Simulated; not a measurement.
# CH₉BGeSi: a short trajectory

Aim: follow CH₉BGeSi for 30 steps at constant energy (300 K) and see how far bonds stretch and how energy moves between motion and potential.

Method: BLYP/def2-SVP; program: unnamed code, Gaussian basis.

## Step 1: The geometry

The geometry comes from an earlier relaxation with PBE0-D4 in a triple-zeta def2 set; it is a stationary point, not always the lowest conformer.

SMILES `C[SiH2][BH][GeH3]`, 13 atoms, charge 0, spin multiplicity 1.

Atoms are counted from 1 here; the program's logs count them from 0.

Bond lengths: C1–Si2 1.875 Å, C1–H5 1.093 Å, C1–H6 1.092 Å, C1–H7 1.092 Å, Si2–B3 2.004 Å, Si2–H8 1.499 Å, Si2–H9 1.492 Å, B3–Ge4 2.057 Å, B3–H10 1.197 Å, Ge4–H11 1.546 Å, Ge4–H12 1.541 Å, Ge4–H13 1.539 Å. Angles: Si2–C1–H5 110.8°, Si2–C1–H6 111.0°, Si2–C1–H7 110.7°, H5–C1–H6 108.0°, H5–C1–H7 107.9°, H6–C1–H7 108.2°, C1–Si2–B3 115.1°, C1–Si2–H8 109.7°, C1–Si2–H9 110.0°, B3–Si2–H8 102.8°, B3–Si2–H9 111.9°, H8–Si2–H9 106.8°, Si2–B3–Ge4 123.1°, Si2–B3–H10 119.3°, Ge4–B3–H10 117.5°, B3–Ge4–H11 106.0°, B3–Ge4–H12 113.6°, B3–Ge4–H13 114.8° and more.

## Step 2: Dynamics

The input, in.yaml:

```yaml
crystal:
  periodic: [false, false, false]
  atoms:
    - {symbol: C, position_ang: [-1.269967, 1.441795, -0.368752]}
    - {symbol: Si, position_ang: [-0.108981, 1.020017, 1.042442]}
    - {symbol: B, position_ang: [1.121903, -0.523947, 0.699495]}
    - {symbol: Ge, position_ang: [0.793648, -1.916613, -0.778090]}
    - {symbol: H, position_ang: [-0.710549, 1.783138, -1.243066]}
    - {symbol: H, position_ang: [-1.963546, 2.235104, -0.082217]}
    - {symbol: H, position_ang: [-1.854147, 0.567137, -0.663680]}
    - {symbol: H, position_ang: [-0.901967, 0.555959, 2.227427]}
    - {symbol: H, position_ang: [0.634601, 2.239936, 1.473033]}
    - {symbol: H, position_ang: [2.091554, -0.664590, 1.387259]}
    - {symbol: H, position_ang: [1.518842, -1.384146, -2.035818]}
    - {symbol: H, position_ang: [-0.690829, -2.071393, -1.160424]}
    - {symbol: H, position_ang: [1.360039, -3.317100, -0.482810]}
basis:
  gaussian: {orbitals: def2-SVP}
hamiltonian: {xc: {name: BLYP}}
md: {timestep: 1 fs, n_steps: 30, ensemble: nve, temperature: 300, initial_velocities: maxwell_boltzmann, seed: 293}
```

Launch:

```sh
> dft run in.yaml --threads 4 --pin off --events-out ev --progress --plain --max-ram 10444MiB
```

The log of the run (excerpt; [...] marks lines left out):

```text
Functional definition: BLYP
  name "BLYP"
  cite "Becke, Phys. Rev. A 38, 3098 (1988) doi:10.1103/PhysRevA.38.3098"
  cite "Lee, Yang & Parr, Phys. Rev. B 37, 785 (1988) doi:10.1103/PhysRevB.37.785"
[...]
1381 factors; their error is unknown
[...]
mean field -66243.35967157 eV, -2434.3985665682 hartree, gradient 6.7e-5 eV, S^2 0.000000; 0 other end points of the search recorded, 0 dependent functions left out
[...]
reference -66243.36007399 eV, -2434.3985813571 hartree; 33, 33 occupied and 90, 90 virtual orbitals, 1381 factors
md step     0: t =     0.00 fs  T =   300.0 K  F+E_penalty+E_count = -66243.35967157 eV  E_kin = 0.426558 eV  conserved = -66242.93311357 eV  (26 SCF iters)
[...]
md step     7: t =     7.00 fs  T =   194.8 K  F+E_penalty+E_count = -66243.20777215 eV  E_kin = 0.276995 eV  conserved = -66242.93077687 eV  (29 SCF iters)
[...]
md step    14: t =    14.00 fs  T =   148.3 K  F+E_penalty+E_count = -66243.13868300 eV  E_kin = 0.210858 eV  conserved = -66242.92782546 eV  (30 SCF iters)
[...]
md step    21: t =    21.00 fs  T =   168.1 K  F+E_penalty+E_count = -66243.16470597 eV  E_kin = 0.238998 eV  conserved = -66242.92570847 eV  (29 SCF iters)
[...]
md step    28: t =    28.00 fs  T =   152.2 K  F+E_penalty+E_count = -66243.14334671 eV  E_kin = 0.216387 eV  conserved = -66242.92695945 eV  (30 SCF iters)
[...]
md step    29: t =    29.00 fs  T =   156.0 K  F+E_penalty+E_count = -66243.14953681 eV  E_kin = 0.221739 eV  conserved = -66242.92779739 eV  (29 SCF iters)
[...]
md step    30: t =    30.00 fs  T =   167.9 K  F+E_penalty+E_count = -66243.16787266 eV  E_kin = 0.238692 eV  conserved = -66242.92918045 eV  (29 SCF iters)
Total energy: -66243.16828025 eV, -2434.3915330672 hartree
Atom 0 at    -1.311361     1.464205    -0.377321 Å, force     0.027258    -1.040643     1.028690 eV/Å
Atom 1 at    -0.134109     1.100607     1.102633 Å, force     0.346076    -0.773447    -0.409078 eV/Å
Atom 2 at     1.113681    -0.519489     0.770390 Å, force    -1.780840     0.089668    -1.070517 eV/Å
Atom 3 at     0.810096    -1.956114    -0.814342 Å, force    -0.120081     0.681609     0.508516 eV/Å
Atom 4 at    -0.771751     1.516123    -1.316939 Å, force     0.487856     0.203217    -0.602187 eV/Å
Atom 5 at    -1.844832     2.387513    -0.189457 Å, force    -0.562788     0.664875    -0.067121 eV/Å
Atom 6 at    -2.023258     0.608963    -0.476623 Å, force     0.001862     0.305251     0.084596 eV/Å
Atom 7 at    -0.806114     0.949851     2.439728 Å, force    -0.358186    -0.253701    -0.063829 eV/Å
Atom 8 at     0.765297     2.214908     1.453888 Å, force     0.363485     0.664473    -0.192567 eV/Å
Atom 9 at     2.008974    -0.603632     1.504058 Å, force     1.157109    -0.300389     0.725523 eV/Å
Atom 10 at     1.589213    -1.365536    -2.050085 Å, force    -0.074089    -0.229758     0.085834 eV/Å
Atom 11 at    -0.706986    -2.130521    -1.260642 Å, force     0.470338     0.070153     0.147185 eV/Å
Atom 12 at     1.369861    -3.347727    -0.407352 Å, force     0.041999    -0.081308    -0.175045 eV/Å
Dipole moment:    -0.069453     0.057875    -0.045036 e Å
```

Wall time 23 s (4 threads of Intel Xeon 6975P-C, shared host); peak memory 0.49 GiB.

## Step 3: The trajectory

Every 2 steps, with energies from the start:

| time (fs) | T (K) | potential (meV) | conserved (meV) | B3–H10 (Å) |
| --- | --- | --- | --- | --- |
| 0.0 | 300 | 0.0 | 0.00 | 1.197 |
| 2.0 | 234 | 100.5 | 6.07 | 1.145 |
| 4.0 | 197 | 152.7 | 6.44 | 1.165 |
| 6.0 | 220 | 114.7 | 1.70 | 1.235 |
| 8.0 | 146 | 225.0 | 5.72 | 1.290 |
| 10.0 | 109 | 279.0 | 7.77 | 1.291 |
| 12.0 | 169 | 187.9 | 1.96 | 1.237 |
| 14.0 | 148 | 221.0 | 5.29 | 1.167 |
| 16.0 | 152 | 217.0 | 7.01 | 1.145 |
| 18.0 | 218 | 116.6 | 0.72 | 1.195 |
| 20.0 | 179 | 178.8 | 6.65 | 1.266 |
| 22.0 | 184 | 170.6 | 5.14 | 1.301 |
| 24.0 | 213 | 126.8 | 3.24 | 1.276 |
| 26.0 | 185 | 168.5 | 4.56 | 1.208 |
| 28.0 | 152 | 216.3 | 6.15 | 1.150 |
| 30.0 | 168 | 191.8 | 3.93 | 1.161 |

Positions (Å) and forces (eV/Å) at 30.0 fs:

```xyz
13

C    -1.311    1.464   -0.377    0.027   -1.041    1.029
Si   -0.134    1.101    1.103    0.346   -0.773   -0.409
B     1.114   -0.519    0.770   -1.781    0.090   -1.071
Ge    0.810   -1.956   -0.814   -0.120    0.682    0.509
H    -0.772    1.516   -1.317    0.488    0.203   -0.602
H    -1.845    2.388   -0.189   -0.563    0.665   -0.067
H    -2.023    0.609   -0.477    0.002    0.305    0.085
H    -0.806    0.950    2.440   -0.358   -0.254   -0.064
H     0.765    2.215    1.454    0.363    0.664   -0.193
H     2.009   -0.604    1.504    1.157   -0.300    0.726
H     1.589   -1.366   -2.050   -0.074   -0.230    0.086
H    -0.707   -2.131   -1.261    0.470    0.070    0.147
H     1.370   -3.348   -0.407    0.042   -0.081   -0.175
```

## Step 4: Summary of results

| quantity | value |
| --- | --- |
| length | 30 steps of 1.0 fs |
| temperature, first and last frame | 300, 168 K |
| temperature, second half | mean 180 K, from 135 to 218 K |
| swing of the potential | 282 meV |
| largest change of the conserved energy | 8.83 meV |
| range of B3–H10 | 1.145 to 1.301 Å |

**Reading.** The conserved energy moves by 8.83 meV, 3.1 % of the potential's swing. B3–H10 swings most, by 0.16 Å; no bond breaks. A run of 30 fs gives no averages.
